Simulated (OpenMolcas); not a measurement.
# GaBH3ClO (SMILES O[B](Cl)[GaH2]), step by step, part 3 of 3

OpenMolcas 26.06. The steps go on from the part before.

## 6. An energy scan at MC-PDFT[tPBE](2,2)/ANO-R1 (sfX2C, RICD fitting) (run 5)

The input, step5.input:

```
* BClGaH3O MC-PDFT
>>> COPY $CurrDir/step2.RasOrb $Project.RasOrb
>>> ForEach K in (1, 2, 3, 4, 5, 6, 7, 8, 9)

&GATEWAY
 COORD
 $CurrDir/point$K.xyz
 BASIS
 ANO-R1
 GROUP
 NoSym
 RICD

&SEWARD

&RASSCF
 FILEORB
 $Project.RasOrb
 SPIN
 1
 NACTEL
 2 0 0
 INACTIVE
 31
 RAS2
 2
 ORBLISTING
 Nothing

&MCPDFT
 KSDFT
 T:PBE
>>> EndDo
```

On the command line:

```sh
$ export MOLCAS_MEM=1860
$ pymolcas step5.input > step5.log
```

The log of the run:

```text
--- Start Module: gateway ---

                                              &GATEWAY

                       available to each process: 1.9 GB of memory, 1 thread

++    Symmetry information:
      ---------------------

                    Character Table for C1

                             E
                    a        1  x, y, xy, Rz, z, xz, Ry, yz, Rx, I
--

++    Basis set information:
      ----------------------

      Basis set label: O.ANO-R...3S2P1D.

      Electronic valence basis set:
      ------------------
      Associated Effective Charge   8.000000 au
      Associated Actual Charge      8.000000 au
      Nuclear Model: Finite nucleus - Gaussian distribution
        Gaussian exponent, Xi/bohr**(-2):  5.86314E+08

      Shell  nPrim  nBasis  Cartesian Spherical Contaminant
         s      13       3        X
         p       8       2        X
         d       4       1                 X

      Basis set label: B.ANO-R...3S2P1D.

      Electronic valence basis set:
      ------------------
      Associated Effective Charge   5.000000 au
      Associated Actual Charge      5.000000 au
      Nuclear Model: Finite nucleus - Gaussian distribution
        Gaussian exponent, Xi/bohr**(-2):  7.11787E+08

      Shell  nPrim  nBasis  Cartesian Spherical Contaminant
         s      12       3        X
         p       7       2        X
         d       3       1                 X

      Basis set label: CL.ANO-R...4S3P1D.

      Electronic valence basis set:
      ------------------
      Associated Effective Charge  17.000000 au
      Associated Actual Charge     17.000000 au
      Nuclear Model: Finite nucleus - Gaussian distribution
        Gaussian exponent, Xi/bohr**(-2):  3.84638E+08

      Shell  nPrim  nBasis  Cartesian Spherical Contaminant
         s      17       4        X
         p      11       3        X
         d       7       1                 X

      Basis set label: GA.ANO-R...5S4P3D1F.

      Electronic valence basis set:
      ------------------
      Associated Effective Charge  31.000000 au
      Associated Actual Charge     31.000000 au
      Nuclear Model: Finite nucleus - Gaussian distribution
        Gaussian exponent, Xi/bohr**(-2):  2.62670E+08

      Shell  nPrim  nBasis  Cartesian Spherical Contaminant
         s      20       5        X
         p      15       4        X
         d       9       3                 X
         f       6       1                 X

      Basis set label: H.ANO-R...2S1P.

      Electronic valence basis set:
      ------------------
      Associated Effective Charge   1.000000 au
      Associated Actual Charge      1.000000 au
      Nuclear Model: Finite nucleus - Gaussian distribution
        Gaussian exponent, Xi/bohr**(-2):  2.12482E+09

      Shell  nPrim  nBasis  Cartesian Spherical Contaminant
         s       7       2        X
         p       4       1        X
--

++    Molecular structure info:
      -------------------------

                    ************************************************
                    **** Cartesian Coordinates / bohr, angstrom ****
                    ************************************************

     Center  Label                x              y              z                     x              y              z
        1      O1              -1.598782      -2.504875       1.747963             -0.846039      -1.325523       0.924982
        2      B2              -0.061301      -1.438692       0.029824             -0.032439      -0.761323       0.015782
        3      CL3              1.697845      -3.463156      -2.026954              0.898461      -1.832623      -1.072618
        4      GA4              0.381462       2.475120      -0.364562              0.201861       1.309777      -0.192918
        5      H5              -1.607968      -4.146626       1.711903             -0.850900      -2.194300       0.905900
        6      H6              -1.307386       4.036601      -2.245407             -0.691839       2.136077      -1.188218
        7      H7               2.489640       3.948539       1.123219              1.317461       2.089477       0.594382

                    ***************************************
                    *    InterNuclear Distances / bohr    *
                    ***************************************

               1 O1            2 B2            3 CL3           4 GA4           5 H5            6 H6
    1 O1       0.000000
    2 B2       2.540196        0.000000
    3 CL3      5.102553        3.379850        0.000000
    4 GA4      5.760597        3.958472        6.305516        0.000000
    5 H5       1.642172        3.543230        5.037319        7.219214        0.000000
    6 H6       7.669603        6.058732        8.082418        2.971196        9.094825        0.000000
    7 H7       7.664990        6.060122        8.092203        2.971342        9.092230        5.076692

               7 H7
    7 H7       0.000000

                    *******************************************
                    *    InterNuclear Distances / angstrom    *
                    *******************************************

[... 160 lines left out ...]
      Convergence after 11 iterations
[... 12 lines left out ...]
      conf/sym  11     Coeff  Weight
[... 14 lines left out ...]
      RASSCF energy for state  1                  -2504.63577805
[... 42 lines left out ...]
      Dipole Moment (debye):
[... 124 lines left out ...]
      Wave function energy weight                0.00
[... 278 lines left out ...]
      Nuclear repulsion energy =  275.85547959
[... 90 lines left out ...]
      printout of CI-coefficients larger than  0.05 for root  1
[... 9 lines left out ...]
      *                                                    Final results                                                     *
[... 19 lines left out ...]
::    RASSCF root number  1 Total energy:  -2504.64678467
[... 98 lines left out ...]
      Spin density orbitals for root   1 are written to the SPDORB.1 file
[... 117 lines left out ...]
      Total MCPDFT energy for state   1                                 -2506.96033510
[... 296 lines left out ...]
      Convergence after 11 iterations
[... 12 lines left out ...]
      conf/sym  11     Coeff  Weight
[... 14 lines left out ...]
      RASSCF energy for state  1                  -2504.63935661
[... 42 lines left out ...]
      Dipole Moment (debye):
[... 124 lines left out ...]
      Wave function energy weight                0.00
[... 278 lines left out ...]
      Nuclear repulsion energy =  274.55757946
[... 90 lines left out ...]
      printout of CI-coefficients larger than  0.05 for root  1
[... 9 lines left out ...]
      *                                                    Final results                                                     *
[... 19 lines left out ...]
::    RASSCF root number  1 Total energy:  -2504.61328365
[... 98 lines left out ...]
      Spin density orbitals for root   1 are written to the SPDORB.1 file
[... 117 lines left out ...]
      Total MCPDFT energy for state   1                                 -2506.92940073
[... 296 lines left out ...]
      Convergence after 13 iterations
[... 12 lines left out ...]
      conf/sym  11     Coeff  Weight
[... 14 lines left out ...]
      RASSCF energy for state  1                  -2504.57298769
[... 42 lines left out ...]
      Dipole Moment (debye):
[... 124 lines left out ...]
      Wave function energy weight                0.00
[... 277 lines left out ...]
      Nuclear repulsion energy =  272.92198595
[... 90 lines left out ...]
      printout of CI-coefficients larger than  0.05 for root  1
[... 9 lines left out ...]
      *                                                    Final results                                                     *
[... 19 lines left out ...]
::    RASSCF root number  1 Total energy:  -2504.53211292
[... 98 lines left out ...]
      Spin density orbitals for root   1 are written to the SPDORB.1 file
[... 117 lines left out ...]
      Total MCPDFT energy for state   1                                 -2506.84311555
[... 295 lines left out ...]
      Convergence after 15 iterations
[... 12 lines left out ...]
      conf/sym  11     Coeff  Weight
[... 14 lines left out ...]
      RASSCF energy for state  1                  -2504.50353571
[... 42 lines left out ...]
      Dipole Moment (debye):
[... 124 lines left out ...]
      Wave function energy weight                0.00
[... 277 lines left out ...]
      Nuclear repulsion energy =  271.18065920
[... 90 lines left out ...]
      printout of CI-coefficients larger than  0.05 for root  1
[... 9 lines left out ...]
      *                                                    Final results                                                     *
[... 19 lines left out ...]
::    RASSCF root number  1 Total energy:  -2504.48928438
[... 97 lines left out ...]
      Spin density orbitals for root   1 are written to the SPDORB.1 file
[... 117 lines left out ...]
      Total MCPDFT energy for state   1                                 -2506.78081342
[... 295 lines left out ...]
      Convergence after 13 iterations
[... 12 lines left out ...]
      conf/sym  11     Coeff  Weight
[... 14 lines left out ...]
      RASSCF energy for state  1                  -2504.48509105
[... 42 lines left out ...]
      Dipole Moment (debye):
[... 40 lines left out ...]
      NBO located      0.990 non-bonded electrons on atom B2
      NBO located      0.999 non-bonded electrons on atom CL3
      NBO located      1.000 non-bonded electrons on atom CL3
      NBO located      1.000 non-bonded electrons on atom CL3
      NBO located      1.000 non-bonded electrons on atom CL3
      NBO located      1.000 non-bonded electrons on atom CL3
      NBO located      0.967 non-bonded electrons on atom GA4
      NBO located      1.009 non-bonded electrons on atom GA4
      NBO located      1.009 non-bonded electrons on atom GA4
      NBO located      0.997 non-bonded electrons on atom GA4
      NBO located      1.001 non-bonded electrons on atom GA4
      NBO located      1.001 non-bonded electrons on atom GA4
      NBO located      0.999 non-bonded electrons on atom GA4
      NBO located      0.999 non-bonded electrons on atom GA4
      NBO located      0.999 non-bonded electrons on atom GA4
      NBO located      1.000 non-bonded electrons on atom GA4
      NBO located      1.000 non-bonded electrons on atom GA4
      NBO located      1.000 non-bonded electrons on atom GA4
      NBO located      1.000 non-bonded electrons on atom GA4
      NBO located      1.000 non-bonded electrons on atom GA4
      The remaining   11.376 electrons are to be considered as diffuse
--

--

      Average orbitals are written to the RASORB file
      Natural orbitals for root   1 are written to the RASORB.1 file
      Spin density orbitals for root   1 are written to the SPDORB.1 file

--- Stop Module: rasscf /rc=_RC_ALL_IS_WELL_ ---
--- Module rasscf spent 7 seconds ---

--- Start Module: mcpdft ---

                                              &MCPDFT

                       available to each process: 1.9 GB of memory, 1 thread

 ###############################################################################
 ###    WARNING: Deprecation warning: KSDF should be replaced                ###
 ###    with FUNC keyword                                                    ###
 ###############################################################################

++    Wave function specifications:
      -----------------------------

      Number of closed shell electrons          62
      Number of electrons in active shells       2
      Max number of holes in RAS1 space          0
      Max nr of electrons in RAS3 space          0
      Number of inactive orbitals               31
      Number of active orbitals                  2
      Number of secondary orbitals              67
      Spin quantum number                      0.0
      State symmetry                             1
      Number of CSFs                             3
      Number of RASSCF root(s) available         1
--

++    Orbital specifications:
      -----------------------

      Symmetry species                           1
                                                 a
      Frozen orbitals                            0
      Inactive orbitals                         31
      Active orbitals                            2
      RAS1 orbitals                              0
      RAS2 orbitals                              2
      RAS3 orbitals                              0
      Secondary orbitals                        67
      Deleted orbitals                           0
      Number of basis functions                100
--

++    MCPDFT specifications:
      ----------------------

      Cholesky decomposition                     On
      Type of calculation                        MC-PDFT
      On-Top Functional                          T:PBE
      Exchange scaling factor                    1.00
      Correlation scaling factor                 1.00
      Wave function energy weight                0.00
--

      Numerical integration parameters
      --------------------------------
      Radial quadrature type:                         MHL
      Size of radial grid:                            75
      Lebedev angular grid:                           29
      Angular grid pruned with the crowding factor:  3.00E+00
                                 and fading factor:  6.00E+00
      Screening threshold for integral computation:   1.00E-11
      Radial quadrature accuracy:                     1.00E-25
      Maximum batch size:                             128
      AO values are stored on disk

++    DFT functional specifications:
      ------------------------------
      Using Libxc version: 6.2.2
      Please cite the following reference:
      S. Lehtola, C. Steigemann, M. J.T. Oliveira, and M. A.L. Marques.,  SoftwareX 7, 1–5 (2018) doi:10.1016/j.softx.2017.11.002

      * Perdew, Burke & Ernzerhof
        - J. P. Perdew, K. Burke, and M. Ernzerhof.,  Phys. Rev. Lett. 77, 3865 (1996) doi:10.1103/PhysRevLett.77.3865
        - J. P. Perdew, K. Burke, and M. Ernzerhof.,  Phys. Rev. Lett. 78, 1396 (1997) doi:10.1103/PhysRevLett.78.1396
      * Perdew, Burke & Ernzerhof
        - J. P. Perdew, K. Burke, and M. Ernzerhof.,  Phys. Rev. Lett. 77, 3865 (1996) doi:10.1103/PhysRevLett.77.3865
        - J. P. Perdew, K. Burke, and M. Ernzerhof.,  Phys. Rev. Lett. 78, 1396 (1997) doi:10.1103/PhysRevLett.78.1396
--
   File JOBOLD not found -- use JOBIPH.
      The MO-coefficients are taken from the file:
      JOBIPH
 Reference MC-SCF energies taken from JOBIPH

++    MC-PDFT RESULTS, STATE 0001
      ---------------------------

      MCSCF reference energy                                            -2504.48509105

      Integrated total density:                                                 64.000
      Integrated alpha density before functional transformation:                32.000
      Integrated  beta density before functional transformation:                32.000
      Integrated alpha density  after functional transformation:                32.975
      Integrated  beta density  after functional transformation:                31.025
      Integrated alpha tau     before functional transformation:                 0.000
      Integrated  beta tau     before functional transformation:                 0.000
      Integrated alpha tau      after functional transformation:                 0.000
      Integrated  beta tau      after functional transformation:                 0.000
      NOTE:
      Densities after transformation are intermediate quantities
      and should not be interpreted as real spin densities

      Exchange energy scaling factor                                          1.000000
      Correlation energy scaling factor                                       1.000000

      Integrated alpha exchange energy                                      -58.056806
      Integrated beta  exchange energy                                      -57.078591
      Integrated  correlation   energy                                       -2.617569

      Nuclear Repulsion energy                                            270.08593822
      CASSCF contribution energy                                        -2389.01975934
      On-top energy                                                      -117.75296621

      Total MCPDFT energy for state   1                                 -2506.77272555
--

::    MCPDFT root number  1 Total energy:  -2506.77272555

--- Stop Module: mcpdft /rc=_RC_ALL_IS_WELL_ ---
--- Module mcpdft spent 1 second ---

>>> END FOREACH

.##################.
.# Happy landing! #.
.##################.

    Timing: Wall=177.78 User=166.64 System=10.19
```

It took 3 min on 1 thread of Intel Xeon Platinum 8259CL at 2.50GHz (Skylake/Cascade Lake), shared host; peak memory 0.16 GiB.

The scan, from its lowest point:

```tsv
H5–O1 (Å)	energy (kJ/mol)
0.869	32.7
0.965	0.0
1.062	16.1
1.207	81.2
1.400	187.7
1.641	307.8
1.931	409.1
2.317	471.3
2.896	492.6
```

## 7. Summary of results

What follows sums up all 3 parts.

| quantity | value |
| --- | --- |
| run 1, HF/ANO-R0: total energy | -2504.12056 Eh |
| run 1, HF/ANO-R0: dipole moment | 4.31 D |
| run 1, HF/ANO-R0: HOMO energy | -10.84 eV |
| run 1, HF/ANO-R0: LUMO energy | -0.54 eV |
| run 1, HF/ANO-R0: HOMO–LUMO gap | 10.30 eV |
| run 2, CASSCF(2,2)/ANO-R1: total energy | -2504.64678 Eh |
| run 2, CASSCF(2,2)/ANO-R1: dipole moment (CASSCF density) | 1.45 D |
| run 3, CASPT2(2,2)/ANO-R1: lowest energy of the scan | -2505.50873 Eh |
| run 4, SC-NEVPT2(2,2)/ANO-R1: lowest energy of the scan | -2505.50838 Eh |
| run 5, MC-PDFT[tPBE](2,2)/ANO-R1: lowest energy of the scan | -2506.96034 Eh |

In words: Mulliken charges (run 1, HF/ANO-R0) run from -0.42 on O1 to +0.68 on Ga4; they depend strongly on the basis.
